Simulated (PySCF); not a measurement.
**BBrCl2 (bromodichloroborane) at wB97M-V/cc-pVDZ**

What is the vertical singlet–triplet gap of BBrCl2 (bromodichloroborane) at wB97M-V/cc-pVDZ? The job is set up through a Python script.

The calculation is run with PySCF 2.14.0.

2 further runs of the same task are left out: 2 set aside as unsound or not needed.

## Step 1: The system as given

The species is BBrCl2 (4 atoms), meant as a singlet with charge 0. As SMILES, `ClB(Cl)Br`. The shape is that of a PBE0-D4/def2-TZVP optimisation.

Bond lengths: Cl1–B2 1.735 Å, B2–Cl3 1.735 Å, B2–Br4 1.901 Å. Angles: Cl1–B2–Cl3 120.1°, Cl1–B2–Br4 119.9°, Cl3–B2–Br4 119.9°.

## Step 2: A single-point energy at wB97M-V/cc-pVDZ

The input, run.py:

```python
# ClB(Cl)Br
from pyscf import gto, dft

mol = gto.M(
    atom='''
Cl     1.100010     1.258558     2.854998
B      0.070298    -0.071999     0.041763
Cl     0.839605    -3.173228    -0.690884
Br    -1.905033     1.872908    -2.244239
''',
    unit='bohr',
    max_memory=1860,
    basis='cc-pvdz',
    charge=0,
    verbose=4,
)

mf = dft.RKS(mol)
mf.xc = 'wb97m-v'
mf.nlcgrids.level = 1
mf.conv_tol = 1e-10
mf.grids.level = 5
mf.kernel()
if not mf.converged:
    mf = mf.newton().run(mf.mo_coeff, mf.mo_occ)

energy = mf.e_tot
print('Final energy', energy)
```

On the command line:

```sh
$ OMP_NUM_THREADS=1 python run.py
```

The program printed:

```text
PySCF version 2.14.0

[INPUT] num. atoms = 4
[INPUT] num. electrons = 74
[INPUT] charge = 0
[INPUT] spin (= nelec alpha-beta = 2S) = 0
[INPUT] symmetry False subgroup None
[INPUT] Mole.unit = bohr
[INPUT] Symbol           X                Y                Z      unit          X                Y                Z       unit  Magmom
[INPUT]  1 Cl     0.582100223784   0.666000212221   1.510799878822 AA    1.100010000000   1.258558000000   2.854998000000 Bohr   0.0
[INPUT]  2 B      0.037200099573  -0.038100230009   0.022100027860 AA    0.070298000000  -0.071999000000   0.041763000000 Bohr   0.0
[INPUT]  3 Cl     0.444299832174  -1.679199942653  -0.365600068189 AA    0.839605000000  -3.173228000000  -0.690884000000 Bohr   0.0
[INPUT]  4 Br    -1.008100049651   0.991100231750  -1.187600134658 AA   -1.905033000000   1.872908000000  -2.244239000000 Bohr   0.0

nuclear repulsion = 351.409211339451
number of shells = 21
number of NR pGTOs = 185
number of NR cGTOs = 77
basis = cc-pvdz
ecp = {}

******** <class 'pyscf.dft.rks.RKS'> ********
method = RKS
initial guess = minao
damping factor = 0
level_shift factor = 0
DIIS = <class 'pyscf.scf.diis.CDIIS'>
diis_start_cycle = 1
diis_space = 8
diis_damp = 0
SCF conv_tol = 1e-10
SCF conv_tol_grad = None
SCF max_cycles = 50
direct_scf = True
direct_scf_tol = 1e-13
XC library pyscf.dft.libxc version 7.0.0
    S. Lehtola, C. Steigemann, M. J.T. Oliveira, and M. A.L. Marques.,  SoftwareX 7, 1–5 (2018)
XC functionals = wb97m-v
radial grids:
    Treutler-Ahlrichs [JCP 102, 346 (1995); DOI:10.1063/1.469408] (M4) radial grids

becke partition: Becke, JCP 88, 2547 (1988); DOI:10.1063/1.454033
pruning grids: <function nwchem_prune>
grids dens level: 5
symmetrized grids: False
atomic radii adjust function: <function treutler_atomic_radii_adjust>
** Following is NLC and NLC Grids **
NLC functional = wb97m-v
radial grids:
    Treutler-Ahlrichs [JCP 102, 346 (1995); DOI:10.1063/1.469408] (M4) radial grids

becke partition: Becke, JCP 88, 2547 (1988); DOI:10.1063/1.454033
pruning grids: <function nwchem_prune>
grids dens level: 1
symmetrized grids: False
atomic radii adjust function: <function treutler_atomic_radii_adjust>
small_rho_cutoff = 0
Set gradient conv threshold to 1e-05
Initial guess from minao.
tot grids = 173992
tot grids = 25144
init E= -3518.83834630861
  HOMO = -0.369206583145703  LUMO = -0.00705918459565447  gap/eV = 9.85453
cycle= 1 E= -3519.23836085278  delta_E= -0.4  |g|= 0.47  |ddm|= 1.74
  HOMO = -0.401758420295498  LUMO = -0.0675911580360506  gap/eV = 9.09315
cycle= 2 E= -3519.2468150071  delta_E= -0.00845  |g|= 0.496  |ddm|= 0.793
  HOMO = -0.395118397572474  LUMO = 0.0144343514628336  gap/eV = 11.14450
cycle= 3 E= -3519.31401879147  delta_E= -0.0672  |g|= 0.0186  |ddm|= 0.371
  HOMO = -0.395746721723791  LUMO = 0.0177656465855429  gap/eV = 11.25224
cycle= 4 E= -3519.31425416289  delta_E= -0.000235  |g|= 0.00488  |ddm|= 0.0356
  HOMO = -0.395910621723706  LUMO = 0.0179073854560992  gap/eV = 11.26056
cycle= 5 E= -3519.3142656984  delta_E= -1.15e-05  |g|= 0.0017  |ddm|= 0.00871
  HOMO = -0.395812451738151  LUMO = 0.0175557915630014  gap/eV = 11.24832
cycle= 6 E= -3519.31426686493  delta_E= -1.17e-06  |g|= 0.000305  |ddm|= 0.0025
  HOMO = -0.395881430166479  LUMO = 0.0175673494927984  gap/eV = 11.25051
cycle= 7 E= -3519.31426692309  delta_E= -5.82e-08  |g|= 9.54e-05  |ddm|= 0.000573
  HOMO = -0.395864435662422  LUMO = 0.0175894174652951  gap/eV = 11.25065
cycle= 8 E= -3519.31426692849  delta_E= -5.4e-09  |g|= 1.82e-05  |ddm|= 0.000156
  HOMO = -0.3958655027198  LUMO = 0.0175894237784127  gap/eV = 11.25068
cycle= 9 E= -3519.31426692881  delta_E= -3.13e-10  |g|= 2.98e-06  |ddm|= 4.38e-05
  HOMO = -0.395865714100627  LUMO = 0.0175890723696857  gap/eV = 11.25068
cycle= 10 E= -3519.31426692882  delta_E= -1.77e-11  |g|= 7.43e-07  |ddm|= 7.23e-06
  HOMO = -0.395865754363689  LUMO = 0.0175890130544933  gap/eV = 11.25068
Extra cycle  E= -3519.31426692883  delta_E= -7.73e-12  |g|= 2.79e-07  |ddm|= 1.43e-06
converged SCF energy = -3519.31426692883
Final energy -3519.314266928832
```

It took 61 s on 1 thread of Arm Neoverse V1, shared host; peak memory 0.41 GiB.

## Step 3: The triplet, same level

The input, calc.py:

```python
from pyscf import gto, dft

mol = gto.M(
    atom='''
Cl   0.582100   0.666000   1.510800
B    0.037200  -0.038100   0.022100
Cl   0.444300  -1.679200  -0.365600
Br  -1.008100   0.991100  -1.187600
''',
    spin=2,
    charge=0,
    verbose=4,
    max_memory=1860,
    basis='cc-pvdz',
)

myscf = dft.UKS(mol, xc='wb97m-v')
myscf.conv_tol = 1e-10
myscf.grids.level = 5
myscf.nlcgrids.level = 1
myscf.kernel()
if not myscf.converged:
    myscf = myscf.newton().run(myscf.mo_coeff, myscf.mo_occ)

etot = myscf.e_tot
print('Final energy', etot)
```

On the command line:

```sh
$ OMP_NUM_THREADS=1 python calc.py
```

The program printed:

```text
PySCF version 2.14.0

[INPUT] num. atoms = 4
[INPUT] num. electrons = 74
[INPUT] charge = 0
[INPUT] spin (= nelec alpha-beta = 2S) = 2
[INPUT] symmetry False subgroup None
[INPUT] Mole.unit = angstrom
[INPUT] Symbol           X                Y                Z      unit          X                Y                Z       unit  Magmom
[INPUT]  1 Cl     0.582100000000   0.666000000000   1.510800000000 AA    1.100009577109   1.258557598960   2.854998228993 Bohr   0.0
[INPUT]  2 B      0.037200000000  -0.038100000000   0.022100000000 AA    0.070297811834  -0.071998565346   0.041762947353 Bohr   0.0
[INPUT]  3 Cl     0.444300000000  -1.679200000000  -0.365600000000 AA    0.839605317144  -3.173228108370  -0.690883871141 Bohr   0.0
[INPUT]  4 Br    -1.008100000000   0.991100000000  -1.187600000000 AA   -1.905032906174   1.872907562056  -2.244238745533 Bohr   0.0

nuclear repulsion = 351.409229285603
number of shells = 21
number of NR pGTOs = 185
number of NR cGTOs = 77
basis = cc-pvdz
ecp = {}

******** <class 'pyscf.dft.uks.UKS'> ********
method = UKS
initial guess = minao
damping factor = 0
level_shift factor = 0
DIIS = <class 'pyscf.scf.diis.CDIIS'>
diis_start_cycle = 1
diis_space = 8
diis_damp = 0
SCF conv_tol = 1e-10
SCF conv_tol_grad = None
SCF max_cycles = 50
direct_scf = True
direct_scf_tol = 1e-13
number electrons alpha = 38  beta = 36
XC library pyscf.dft.libxc version 7.0.0
    S. Lehtola, C. Steigemann, M. J.T. Oliveira, and M. A.L. Marques.,  SoftwareX 7, 1–5 (2018)
XC functionals = wb97m-v
radial grids:
    Treutler-Ahlrichs [JCP 102, 346 (1995); DOI:10.1063/1.469408] (M4) radial grids

becke partition: Becke, JCP 88, 2547 (1988); DOI:10.1063/1.454033
pruning grids: <function nwchem_prune>
grids dens level: 5
symmetrized grids: False
atomic radii adjust function: <function treutler_atomic_radii_adjust>
** Following is NLC and NLC Grids **
NLC functional = wb97m-v
radial grids:
    Treutler-Ahlrichs [JCP 102, 346 (1995); DOI:10.1063/1.469408] (M4) radial grids

becke partition: Becke, JCP 88, 2547 (1988); DOI:10.1063/1.454033
pruning grids: <function nwchem_prune>
grids dens level: 1
symmetrized grids: False
atomic radii adjust function: <function treutler_atomic_radii_adjust>
small_rho_cutoff = 0
Set gradient conv threshold to 1e-05
tot grids = 173992
tot grids = 25144
init E= -3518.83834653472
[... the frontier-level lines of each cycle are left out ...]


cycle= 1 E= -3519.06753073795  delta_E= -0.229  |g|= 0.214  |ddm|= 1.67


cycle= 2 E= -3519.08204385348  delta_E= -0.0145  |g|= 0.187  |ddm|= 0.413


cycle= 3 E= -3519.10216916705  delta_E= -0.0201  |g|= 0.0185  |ddm|= 0.179


cycle= 4 E= -3519.1025996184  delta_E= -0.00043  |g|= 0.00501  |ddm|= 0.0395


cycle= 5 E= -3519.10263263911  delta_E= -3.3e-05  |g|= 0.00226  |ddm|= 0.0108


cycle= 6 E= -3519.10264394531  delta_E= -1.13e-05  |g|= 0.00106  |ddm|= 0.00586


cycle= 7 E= -3519.10264856324  delta_E= -4.62e-06  |g|= 0.00102  |ddm|= 0.00385


cycle= 8 E= -3519.10265131776  delta_E= -2.75e-06  |g|= 0.000629  |ddm|= 0.00294


cycle= 9 E= -3519.10265370934  delta_E= -2.39e-06  |g|= 0.000348  |ddm|= 0.00399


cycle= 10 E= -3519.10265479432  delta_E= -1.08e-06  |g|= 0.000165  |ddm|= 0.00325


cycle= 11 E= -3519.10265508271  delta_E= -2.88e-07  |g|= 7.32e-05  |ddm|= 0.00182


cycle= 12 E= -3519.10265513574  delta_E= -5.3e-08  |g|= 2.59e-05  |ddm|= 0.00116


cycle= 13 E= -3519.1026551371  delta_E= -1.36e-09  |g|= 9.8e-06  |ddm|= 0.000168


cycle= 14 E= -3519.10265513756  delta_E= -4.59e-10  |g|= 1.75e-06  |ddm|= 9.32e-05


cycle= 15 E= -3519.10265513757  delta_E= -1e-11  |g|= 9.51e-07  |ddm|= 1.95e-05


Extra cycle  E= -3519.10265513758  delta_E= -1.09e-11  |g|= 5.05e-07  |ddm|= 1.8e-06
converged SCF energy = -3519.10265513758  <S^2> = 2.0059963  2S+1 = 3.0039949
Final energy -3519.1026551375776
```

Wall time 1.9 min (1 thread of Arm Neoverse V1, shared host); peak memory 0.45 GiB.

## Step 4: Results

At wB97M-V/cc-pVDZ:

| quantity | value |
| --- | --- |
| singlet: total energy | -3519.31427 Eh |
| singlet: dipole moment | 0.04 D |
| singlet: HOMO energy | -10.77 eV |
| singlet: LUMO energy | 0.48 eV |
| singlet: HOMO–LUMO gap | 11.25 eV |
| triplet: total energy | -3519.10266 Eh |
| triplet: dipole moment | 2.34 D |
| triplet: HOMO energy (highest over α and β) | -5.25 eV |
| triplet: ⟨S²⟩ | 2.006 |
| vertical energy of the triplet above the singlet | 5.758 eV |

**Reading.** At this shape the triplet lies 5.76 eV (556 kJ/mol) above the singlet. Mulliken charges (triplet) run from -0.28 on B2 to +0.26 on Br4.
